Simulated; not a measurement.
A first try at a small convex hull of the Nb-Te system, using the Python package of the program (0.2.0).

`hull_nbte.py`:
```python
"""Stability of Nb-Te compounds against each other, after relaxing atoms and volume at fixed cell shape."""

from collections import Counter

import dft as az
import numpy as np

PHASES = {
    "NbTe P-6m2": (
        [(3.70297439, 0.0, 0.0), (-1.85148719, 3.20686989, 0.0), (0.0, 0.0, 3.694211)],
        [
            ("Nb", (0.0, 0.0, 0.5)),
            ("Te", (2 / 3, 1 / 3, 0.0)),
        ],
    ),
    "NbTe2 P-3m1": (
        [(3.72046408, 0.0, 0.0), (-1.86023204, 3.22201641, 0.0), (0.0, 0.0, 7.14826647)],
        [
            ("Nb", (0.0, 0.0, 0.0)),
            ("Te", (2 / 3, 1 / 3, 0.74563223)),
            ("Te", (1 / 3, 2 / 3, 0.25436777)),
        ],
    ),
    "Nb": (
        [(-1.66395, 1.66395, 1.66395), (1.66395, -1.66395, 1.66395), (1.66395, 1.66395, -1.66395)],
        [
            ("Nb", (0.0, 0.0, 0.0)),
        ],
    ),
    "Te": (
        [(4.454, 0.0, 0.0), (-2.227, 3.85727715, 0.0), (0.0, 0.0, 5.924)],
        [
            ("Te", (0.269, 0.0, 1 / 3)),
            ("Te", (0.0, 0.269, 2 / 3)),
            ("Te", (0.731, 0.731, 0.0)),
        ],
    ),
}


def build(vectors, sites):
    crystal = az.Crystal(lattice=az.Lattice.of(vectors))
    for symbol, position in sites:
        crystal = crystal.atom(symbol, position)
    return crystal


def run_phase(name, crystal):
    calc = (
        crystal.calculation()
        .functional("pbesol")
        .basis(19 * az.Ha)
        .kpoints(spacing=0.33)  # sampling of the Brillouin zone
        .occupations("fermi_dirac", width=0.1)  # fractional filling near the Fermi level
    )
    calc = calc.relax(force_tolerance=0.01, max_steps=30, fix_cell=["shape"])
    return calc.run(nproc=4, threads=1, pin="off")


def counts(outcome):
    return Counter(site.symbol for site in outcome.lattice.sites)

def formation_energy(outcome, mu):
    n = counts(outcome)
    return (outcome.report["energy_sigma0_ev"] - sum(k * mu[element] for element, k in n.items())) / sum(n.values())

phases = {name: build(*cell) for name, cell in PHASES.items()}

done = {name: run_phase(name, crystal) for name, crystal in phases.items()}

# chemical potentials of the elements at zero temperature
references = {"Nb": "Nb", "Te": "Te"}
mu = {element: done[name].report["energy_sigma0_ev"] / len(done[name].lattice.sites) for element, name in references.items()}
points = sorted((counts(o)["Te"] / len(o.lattice.sites), formation_energy(o, mu), name) for name, o in done.items())

# walk in x and drop points that lie above the chord
hull = []
for x, e, _ in points:
    while len(hull) > 1 and (hull[-1][0] - hull[-2][0]) * (e - hull[-2][1]) - (hull[-1][1] - hull[-2][1]) * (x - hull[-2][0]) <= 0:
        hull.pop()
    hull.append((x, e))
rows = [(name, x, e, e - np.interp(x, *zip(*hull))) for x, e, name in points]
print("     phase       x(Te)  E_form (eV/atom)  above hull (eV/atom)")
for row in rows:
    print(f"{str(row[0]):>10}  {row[1]:10.3f}  {row[2]:16.4f}  {row[3]:20.4f}")
print("on the hull of these phases:", ", ".join(row[0] for row in rows if row[3] < 1e-6))
```

```console
$ python hull_nbte.py
Traceback (most recent call last):
  File "hull_nbte.py", line 69, in <module>
    done = {name: run_phase(name, crystal) for name, crystal in phases.items()}
                  ~~~~~~~~~^^^^^^^^^^^^^^^
  File "hull_nbte.py", line 57, in run_phase
    return calc.run(nproc=4, threads=1, pin="off")
           ~~~~~~~~^^^^^^^^^^^^^^^^^^^^^^^^^^^^^^^
TypeError: Calculation.run() got an unexpected keyword argument 'nproc'
```

What is wrong, and how is it mended?

The fault: run() has no such keyword. Mended:

```diff
--- before
+++ after
@@ -56,3 +56,3 @@
     calc = calc.relax(force_tolerance=0.01, max_steps=30, fix_cell=["shape"])
-    return calc.run(nproc=4, threads=1, pin="off")
+    return calc.run(threads=1, pin="off")
```

With that change:

`python hull_nbte.py` gives:
```text
     phase       x(Te)  E_form (eV/atom)  above hull (eV/atom)
        Nb       0.000            0.0000                0.0000
NbTe P-6m2       0.500           -0.1992                0.1361
NbTe2 P-3m1       0.667           -0.4469                0.0000
        Te       1.000            0.0000                0.0000
on the hull of these phases: Nb, NbTe2 P-3m1, Te
```

Notes:
- The run is spin-unpolarised.
- For the metals among these phases the mesh is modest: differences between phases can be off by up to 40 meV an atom.
- Atoms and volume are relaxed with the cell's shape held, which in cells of lower than cubic symmetry can hide stresses and shift volumes.
- The cells come from databases of deposited and of computed structures, and not all need be stable phases.
- Differences under about 40 meV an atom lie within the error of mesh and functional, so such verdicts may flip; only the cells listed enter the hull.
- Wall time of the script: 47 s on 1 thread of Arm Neoverse V2 (shared host), peak memory 0.49 GiB.

(Lines on the test bed's own set-up are left out of the output.)
